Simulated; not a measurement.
# C₃H₉Al + ZnH₂S₂: a complex and its separated parts

The complex below is one end of an elementary step. How strongly is it bound against its free parts?

The runs use an electronic-structure code, Gaussian basis; PBE0-D4/def2-TZVP structures, single points in def2-TZVPP, no counterpoise correction.

Levels: SPW92, PBE-D4, BLYP-D4, r2SCAN-D4, B97M-V, PBE0-D4, B3LYP-D4, r2SCAN0-D4, BHLYP-D4, CAM-B3LYP-D4, wB97X-V, wB97M-V, B2PLYP, PBE-QIDH, RPA on PBE, Hartree-Fock, MP2, CCSD, CCSD(T).

Correlated methods freeze the cores. The 3s and 3p shells of Cu and Zn are frozen; filled d shells are correlated. B3LYP uses VWN-RPA correlation. B2PLYP carries no dispersion term here.

94 further runs of the same task are left out: 94 set aside as unsound or not needed.

### 1 Starting geometry

The complex: 18 atoms, charge 0, spin multiplicity 1.

Atoms are counted from 1 here; the program's logs count them from 0.

Bond lengths: Al1–C2 1.956 Å, Al1–C3 1.955 Å, Al1–C4 2.182 Å, Al1–S6 2.379 Å, C2–H9 1.095 Å, C2–H10 1.095 Å, C2–H11 1.094 Å, C3–H12 1.094 Å, C3–H13 1.095 Å, C3–H14 1.095 Å, C4–Zn7 2.125 Å, C4–H15 1.101 Å, C4–H16 1.095 Å, C4–H17 1.094 Å, H5–S6 1.345 Å, S6–Zn7 2.349 Å, Zn7–S8 2.185 Å, S8–H18 1.344 Å. Angles: C2–Al1–C3 126.6°, C2–Al1–C4 105.0°, C2–Al1–S6 108.6°, C3–Al1–C4 104.5°, C3–Al1–S6 105.4°, C4–Al1–S6 104.9°, Al1–C2–H9 112.5°, Al1–C2–H10 111.7°, Al1–C2–H11 111.1°, H9–C2–H10 107.0°, H9–C2–H11 107.2°, H10–C2–H11 107.0°, Al1–C3–H12 111.0°, Al1–C3–H13 112.5°, Al1–C3–H14 111.8°, H12–C3–H13 107.0°, H12–C3–H14 107.1°, H13–C3–H14 107.0° and more.

Coordinates:

```xyz
18
C3H11AlS2Zn
Al   -0.23828   -0.24591   -0.71418
C     0.35971   -2.09671   -0.92068
C    -1.88329    0.53388   -1.42691
C    -0.37666    0.06409    1.44082
H     2.50975    0.31110   -1.30508
S     1.50960    1.20161   -1.42902
Zn    1.22575    1.34941    0.89851
S     2.35262    2.49705    2.37768
H     1.28131   -2.30327   -0.36734
H    -0.39372   -2.80747   -0.56543
H     0.55290   -2.33330   -1.97162
H    -1.91044    0.46417   -2.51863
H    -1.98933    1.59270   -1.17039
H    -2.77392    0.02130   -1.04876
H    -1.16638   -0.65064    1.16306
H    -0.92960    0.86447    1.94312
H     0.20871   -0.47735    2.19032
H     1.66128    2.01486    3.42435
```

Its parts: C₃H₉Al holds atoms 1, 2, 3, 4, 9, 10, 11, 12, 13, 14, 15, 16, 17; ZnH₂S₂ holds atoms 5, 6, 7, 8, 18. Each part counts its atoms afresh in its own runs.

### 2 Relaxing C₃H₉Al alone

Contents of relax-a/in.yaml:

```yaml
crystal:
  periodic: [false, false, false]
  atoms:
    - {symbol: Al, position_ang: [-0.238283, -0.245905, -0.714185]}
    - {symbol: C, position_ang: [0.359713, -2.096709, -0.920683]}
    - {symbol: C, position_ang: [-1.883288, 0.533879, -1.426911]}
    - {symbol: C, position_ang: [-0.376657, 0.064091, 1.440820]}
    - {symbol: H, position_ang: [1.281308, -2.303272, -0.367341]}
    - {symbol: H, position_ang: [-0.393719, -2.807472, -0.565429]}
    - {symbol: H, position_ang: [0.552898, -2.333295, -1.971618]}
    - {symbol: H, position_ang: [-1.910437, 0.464166, -2.518625]}
    - {symbol: H, position_ang: [-1.989331, 1.592696, -1.170394]}
    - {symbol: H, position_ang: [-2.773921, 0.021300, -1.048760]}
    - {symbol: H, position_ang: [-1.166378, -0.650640, 1.163061]}
    - {symbol: H, position_ang: [-0.929598, 0.864467, 1.943116]}
    - {symbol: H, position_ang: [0.208707, -0.477345, 2.190317]}
basis:
  gaussian: {orbitals: def2-TZVP}
hamiltonian: {xc: pbe0, dispersion: d4}
relax: {f_tol: 0.005, max_steps: 200}
```

On the command line:

```
$ dft run in.yaml --threads 4 --pin off --events-out ev --progress --plain --max-ram 63488MiB --backend cuda --devices 0, --max-vram 37GiB
```

Output, shortened:

```text
Functional definition: PBE0
  name "PBE0"
  cite "Adamo & Barone, J. Chem. Phys. 110, 6158 (1999) doi:10.1063/1.478522"
  cite "Perdew, Burke & Ernzerhof, Phys. Rev. Lett. 77, 3865 (1996) doi:10.1103/PhysRevLett.77.3865"
  parent pbe
[...]
1215 factors; their error is unknown
[...]
mean field -9848.39154711 eV, -361.9217138768 hartree, gradient 7.9e-6 eV, S^2 0.000000; 0 other end points of the search recorded, 0 dependent functions left out
[...]
reference -9848.39158212 eV, -361.9217151632 hartree; 20, 20 occupied and 164, 164 virtual orbitals, 1215 factors
[...]
Atom 5 at    -0.174162    -3.010242    -0.755466 Å, force    -0.000301    -0.000027     0.000356 eV/Å
Atom 6 at     0.457668    -2.061402    -2.095567 Å, force     0.000388    -0.000203    -0.000192 eV/Å
Atom 7 at    -1.698010     0.274685    -2.568201 Å, force    -0.001482     0.000180     0.000267 eV/Å
Atom 8 at    -1.730067     1.565531    -1.357225 Å, force     0.001121     0.001119    -0.001017 eV/Å
Atom 9 at    -2.904215     0.269263    -1.283175 Å, force    -0.001154     0.000168     0.000099 eV/Å
Atom 10 at    -1.348905    -0.659841     2.130075 Å, force    -0.000651    -0.000428    -0.000045 eV/Å
Atom 11 at    -0.787376     0.963786     1.768078 Å, force    -0.000027    -0.000354     0.000227 eV/Å
Atom 12 at     0.375052    -0.348664     2.023298 Å, force     0.000227     0.000891     0.000194 eV/Å
Dipole moment:     0.000649     0.000377    -0.000326 e Å
```

Run time: 27 s. Hardware: 1 × a share of an NVIDIA H100 with 4 threads of AMD EPYC 7R13, shared host.

Relaxation path:

```csv
step,energy from step 1 (eV),largest force component (eV/Å)
1,0.0000,3.3522
2,-0.7083,0.9214
3,-0.8725,0.7319
4,-1.0243,0.3981
5,-1.1090,0.2507
6,-1.1546,0.0606
7,-1.1580,0.0103
8,-1.1582,0.0031
9,-1.1582,0.0035
10,-1.1583,0.0030
11,-1.1583,0.0152
12,-1.1583,0.0409
13,-1.1584,0.0300
14,-1.1584,0.0015
```

Distances of close pairs at the start and the end, largest changes first:

```csv
bond,before (Å),after (Å),change (Å)
Al1–C4,2.182,1.959,-0.223
Al1–C3,1.955,1.959,+0.004
C4–H11,1.101,1.097,-0.004
Al1–C2,1.956,1.959,+0.003
C2–H6,1.095,1.097,+0.002
C3–H10,1.095,1.097,+0.002
C3–H8,1.094,1.093,-0.001
C2–H7,1.094,1.093,-0.001
```

### 3 Relaxing ZnH₂S₂ alone

Contents of relax-b/in.yaml:

```yaml
crystal:
  periodic: [false, false, false]
  atoms:
    - {symbol: H, position_ang: [2.509747, 0.311103, -1.305081]}
    - {symbol: S, position_ang: [1.509598, 1.201611, -1.429022]}
    - {symbol: Zn, position_ang: [1.225745, 1.349410, 0.898508]}
    - {symbol: S, position_ang: [2.352617, 2.497051, 2.377683]}
    - {symbol: H, position_ang: [1.661280, 2.014865, 3.424346]}
basis:
  gaussian: {orbitals: def2-TZVP}
hamiltonian: {xc: pbe0, dispersion: d4}
relax: {f_tol: 0.005, max_steps: 200}
```

On the command line:

```
$ dft run in.yaml --threads 4 --pin off --events-out ev --progress --plain --max-ram 63488MiB --backend cpu
```

Output, shortened:

```text
[... 5 set-up lines as earlier in the session ...]
[...]
1171 factors; their error is unknown
[...]
mean field -70110.92845792 eV, -2576.5290979345 hartree, gradient 1.7e-5 eV, S^2 0.000000; 0 other end points of the search recorded, 0 dependent functions left out
[...]
Atom 1 at     1.299551     0.994337    -1.276450 Å, force    -0.001562     0.000397    -0.002393 eV/Å
Atom 2 at     1.770055     1.810690     0.668651 Å, force     0.000409    -0.001162     0.000574 eV/Å
Atom 3 at     2.232457     2.660415     2.601381 Å, force     0.000700     0.002135     0.001227 eV/Å
Atom 4 at     1.562813     1.695614     3.256653 Å, force    -0.000726    -0.000148     0.002230 eV/Å
Dipole moment:     0.047788    -0.196386     0.072866 e Å
```

Run time: 12 s. Hardware: 4 threads of AMD EPYC 7R13, shared host.

Along the way:

```csv
step,energy from step 1 (eV),largest force component (eV/Å)
1,0.0000,1.7774
2,-0.3286,0.7831
3,-0.5073,0.3645
4,-0.5941,0.4406
5,-0.6311,0.1280
6,-0.6386,0.0206
7,-0.6393,0.0338
8,-0.6396,0.0053
9,-0.6396,0.0024
```

Close pairs (by a distance rule), those that changed most:

```csv
bond,before (Å),after (Å),change (Å)
S2–Zn3,2.349,2.161,-0.188
Zn3–S4,2.185,2.161,-0.024
S4–H5,1.344,1.345,+0.001
H1–S2,1.345,1.345,-0.000
```

### 4 SPW92/def2-TZVPP

Contents of parta/in.yaml:

```yaml
crystal:
  periodic: [false, false, false]
  atoms:
    - {symbol: Al, position_ang: [-0.679390, -0.545912, -0.328921]}
    - {symbol: C, position_ang: [0.339158, -2.074311, -1.008911]}
    - {symbol: C, position_ang: [-1.853161, 0.488010, -1.507565]}
    - {symbol: C, position_ang: [-0.589767, -0.094474, 1.575128]}
    - {symbol: H, position_ang: [1.334188, -2.140467, -0.558180]}
    - {symbol: H, position_ang: [-0.174162, -3.010242, -0.755466]}
    - {symbol: H, position_ang: [0.457668, -2.061402, -2.095567]}
    - {symbol: H, position_ang: [-1.698010, 0.274685, -2.568201]}
    - {symbol: H, position_ang: [-1.730067, 1.565531, -1.357225]}
    - {symbol: H, position_ang: [-2.904215, 0.269263, -1.283175]}
    - {symbol: H, position_ang: [-1.348905, -0.659841, 2.130075]}
    - {symbol: H, position_ang: [-0.787376, 0.963786, 1.768078]}
    - {symbol: H, position_ang: [0.375052, -0.348664, 2.023298]}
basis:
  gaussian: {orbitals: def2-TZVPP}
hamiltonian: {xc: lda}
```

Contents of partb/in.yaml:

```yaml
crystal:
  periodic: [false, false, false]
  atoms:
    - {symbol: H, position_ang: [2.394112, 0.212985, -1.283801]}
    - {symbol: S, position_ang: [1.299551, 0.994337, -1.276450]}
    - {symbol: Zn, position_ang: [1.770055, 1.810690, 0.668651]}
    - {symbol: S, position_ang: [2.232457, 2.660415, 2.601381]}
    - {symbol: H, position_ang: [1.562813, 1.695614, 3.256653]}
basis:
  gaussian: {orbitals: def2-TZVPP}
hamiltonian: {xc: lda}
```

One command serves all of them, each in its own folder.

On the command line:

```
$ dft run in.yaml --threads 4 --pin off --events-out ev --progress --plain --max-ram 63488MiB --backend cpu
```

Output in parta, shortened:

```text
Functional definition: SPW92
  name "SPW92"
  cite "Dirac, Proc. Camb. Phil. Soc. 26, 376 (1930) doi:10.1017/S0305004100016108"
  cite "Slater, Phys. Rev. 81, 385 (1951) doi:10.1103/PhysRev.81.385"
  cite "Perdew & Wang, Phys. Rev. B 45, 13244 (1992) doi:10.1103/PhysRevB.45.13244"
[...]
1340 factors; their error is unknown
[...]
mean field -9796.46560198 eV, -360.0134705900 hartree, gradient 4.4e-5 eV, S^2 0.000000; 0 other end points of the search recorded, 0 dependent functions left out
reference -9796.46564799 eV, -360.0134722806 hartree; 20, 20 occupied and 241, 241 virtual orbitals, 1340 factors
Total energy: -9796.46564799 eV, -360.0134722806 hartree
```

Log of partb, shortened:

```text
[... 5 set-up lines as earlier in the session ...]
[...]
1185 factors; their error is unknown
[...]
mean field -69972.35184440 eV, -2571.4365013181 hartree, gradient 4.5e-5 eV, S^2 0.000000; 0 other end points of the search recorded, 0 dependent functions left out
reference -69972.35188008 eV, -2571.4365026293 hartree; 32, 32 occupied and 144, 144 virtual orbitals, 1185 factors
Total energy: -69972.35188008 eV, -2571.4365026293 hartree
```

They took 0.85 s (parta), 0.55 s (partb) on 4 threads of AMD EPYC 7R13, shared host.

### 5 PBE-D4/def2-TZVPP

Each input of step 4 (parta, partb) changes in the same lines:

```diff
-hamiltonian: {xc: lda}
+hamiltonian: {xc: pbe, dispersion: d4}
```

The same command starts each run, in its folder.

On the command line:

```
$ dft run in.yaml --threads 4 --pin off --events-out ev --progress --plain --max-ram 63488MiB --backend cpu
```

Output in parta, shortened:

```text
Functional definition: PBE
  name "PBE"
[... 2 set-up lines as earlier in the session ...]
[...]
1340 factors; their error is unknown
[...]
mean field -9848.27520799 eV, -361.9174384928 hartree, gradient 4.8e-5 eV, S^2 0.000000; 0 other end points of the search recorded, 0 dependent functions left out
reference -9848.27525831 eV, -361.9174403421 hartree; 20, 20 occupied and 241, 241 virtual orbitals, 1340 factors
Total energy: -9848.47669663 eV, -361.9248430639 hartree
```

Output in partb, shortened:

```text
[... 4 set-up lines as earlier in the session ...]
[...]
1185 factors; their error is unknown
[...]
mean field -70109.32938870 eV, -2576.4703332244 hartree, gradient 2.6e-5 eV, S^2 0.000000; 0 other end points of the search recorded, 0 dependent functions left out
reference -70109.32942676 eV, -2576.4703346230 hartree; 32, 32 occupied and 144, 144 virtual orbitals, 1185 factors
Total energy: -70109.43129177 eV, -2576.4740780933 hartree
```

Times: 1.4 s (parta), 0.75 s (partb) on 4 threads of AMD EPYC 7R13, shared host.

### 6 BLYP-D4/def2-TZVPP

Each input of step 5 (parta, partb) changes in the same lines:

```diff
-hamiltonian: {xc: pbe, dispersion: d4}
+hamiltonian: {xc: {name: BLYP}, dispersion: d4}
```

Each run has its own folder and the same command.

On the command line:

```
$ dft run in.yaml --threads 4 --pin off --events-out ev --progress --plain --max-ram 63488MiB --backend cpu
```

Output in parta, shortened:

```text
Functional definition: BLYP
  name "BLYP"
  cite "Becke, Phys. Rev. A 38, 3098 (1988) doi:10.1103/PhysRevA.38.3098"
  cite "Lee, Yang & Parr, Phys. Rev. B 37, 785 (1988) doi:10.1103/PhysRevB.37.785"
[...]
1340 factors; their error is unknown
[...]
mean field -9854.89579853 eV, -362.1607407077 hartree, gradient 4.2e-5 eV, S^2 0.000000; 0 other end points of the search recorded, 0 dependent functions left out
reference -9854.89623162 eV, -362.1607566234 hartree; 20, 20 occupied and 241, 241 virtual orbitals, 1340 factors
Total energy: -9855.33056784 eV, -362.1767181851 hartree
```

Output in partb, shortened:

```text
[... 4 set-up lines as earlier in the session ...]
[...]
1185 factors; their error is unknown
[...]
mean field -70128.09018008 eV, -2577.1597795911 hartree, gradient 3.0e-5 eV, S^2 0.000000; 0 other end points of the search recorded, 0 dependent functions left out
reference -70128.09049259 eV, -2577.1597910756 hartree; 32, 32 occupied and 144, 144 virtual orbitals, 1185 factors
Total energy: -70128.30780907 eV, -2577.1677773089 hartree
```

Wall times: 1.2 s (parta), 0.8 s (partb) on 4 threads of AMD EPYC 7R13, shared host.

### 7 r2SCAN-D4/def2-TZVPP

Each input of step 6 (parta, partb) changes in the same lines:

```diff
-hamiltonian: {xc: {name: BLYP}, dispersion: d4}
+hamiltonian: {xc: r2scan, dispersion: d4}
```

Each run has its own folder and the same command.

On the command line:

```
$ dft run in.yaml --threads 4 --pin off --events-out ev --progress --plain --max-ram 63488MiB --backend cpu
```

Output in parta, shortened:

```text
Functional definition: r2SCAN
  name "r2SCAN"
  cite "Furness, Kaplan, Ning, Perdew & Sun, J. Phys. Chem. Lett. 11, 8208 (2020) doi:10.1021/acs.jpclett.0c02405"
  cite "Furness, Kaplan, Ning, Perdew & Sun, J. Phys. Chem. Lett. 11, 9248 (2020) doi:10.1021/acs.jpclett.0c03077"
  parent r2scan
[...]
1340 factors; their error is unknown
[...]
mean field -9854.08566283 eV, -362.1309687699 hartree, gradient 2.6e-5 eV, S^2 0.000000; 0 other end points of the search recorded, 0 dependent functions left out
reference -9854.08567685 eV, -362.1309692849 hartree; 20, 20 occupied and 241, 241 virtual orbitals, 1340 factors
Total energy: -9854.13870732 eV, -362.1329181189 hartree
```

Output in partb, shortened:

```text
[... 5 set-up lines as earlier in the session ...]
[...]
1185 factors; their error is unknown
[...]
mean field -70124.11191784 eV, -2577.0135811506 hartree, gradient 4.0e-5 eV, S^2 0.000000; 0 other end points of the search recorded, 0 dependent functions left out
reference -70124.11192947 eV, -2577.0135815779 hartree; 32, 32 occupied and 144, 144 virtual orbitals, 1185 factors
Total energy: -70124.13561006 eV, -2577.0144518234 hartree
```

Times: 2.2 s (parta), 1.8 s (partb) on 4 threads of AMD EPYC 7R13, shared host.

### 8 B97M-V/def2-TZVPP

The same edit goes into each in.yaml of step 7 (parta, partb):

```diff
-hamiltonian: {xc: r2scan, dispersion: d4}
+hamiltonian: {xc: {name: B97M-V}}
```

One command serves all of them, each in its own folder.

On the command line:

```
$ dft run in.yaml --threads 4 --pin off --events-out ev --progress --plain --max-ram 63488MiB --backend cpu
```

parta printed, shortened:

```text
Functional definition: B97M-V
  name "B97M-V"
  cite "Mardirossian & Head-Gordon, J. Chem. Phys. 142, 074111 (2015) doi:10.1063/1.4907719"
  cite "Becke, J. Chem. Phys. 107, 8554 (1997) doi:10.1063/1.475007"
  cite "Vydrov & Van Voorhis, J. Chem. Phys. 133, 244103 (2010) doi:10.1063/1.3521275"
  # Of w^i u^j: cxij and so on, Table III.
[...]
  gx(w, u) = cx00 + cx01*u + cx02*u^2 + (cx10 + cx11*u)*w
[...]
  gos(w, u) = cos00 + cos01*u + cos03*u^3 + cos10*w + cos32*w^3*u^2
[...]
      + integral(e_c_pw_mod_opposite_spin*gos(b97_w_opposite, b97_u_opposite)) + vv10(b, c)
1340 factors; their error is unknown
[...]
mean field -9855.51351716 eV, -362.1834414486 hartree, gradient 3.5e-5 eV, S^2 0.000000; 0 other end points of the search recorded, 0 dependent functions left out
reference -9855.51358651 eV, -362.1834439971 hartree; 20, 20 occupied and 241, 241 virtual orbitals, 1340 factors
Total energy: -9855.51358651 eV, -362.1834439971 hartree
```

Log of partb, shortened:

```text
[... 5 set-up lines as earlier in the session ...]
  # Of w^i u^j: cxij and so on, Table III.
[...]
  gx(w, u) = cx00 + cx01*u + cx02*u^2 + (cx10 + cx11*u)*w
[...]
  gos(w, u) = cos00 + cos01*u + cos03*u^3 + cos10*w + cos32*w^3*u^2
[...]
      + integral(e_c_pw_mod_opposite_spin*gos(b97_w_opposite, b97_u_opposite)) + vv10(b, c)
1185 factors; their error is unknown
[...]
mean field -70110.71831183 eV, -2576.5213752082 hartree, gradient 2.0e-5 eV, S^2 0.000000; 0 other end points of the search recorded, 0 dependent functions left out
reference -70110.71836853 eV, -2576.5213772918 hartree; 32, 32 occupied and 144, 144 virtual orbitals, 1185 factors
Total energy: -70110.71836853 eV, -2576.5213772918 hartree
```

Times: 4.3 s (parta), 3.1 s (partb) on 4 threads of AMD EPYC 7R13, shared host.

[end of part 1 of 3]
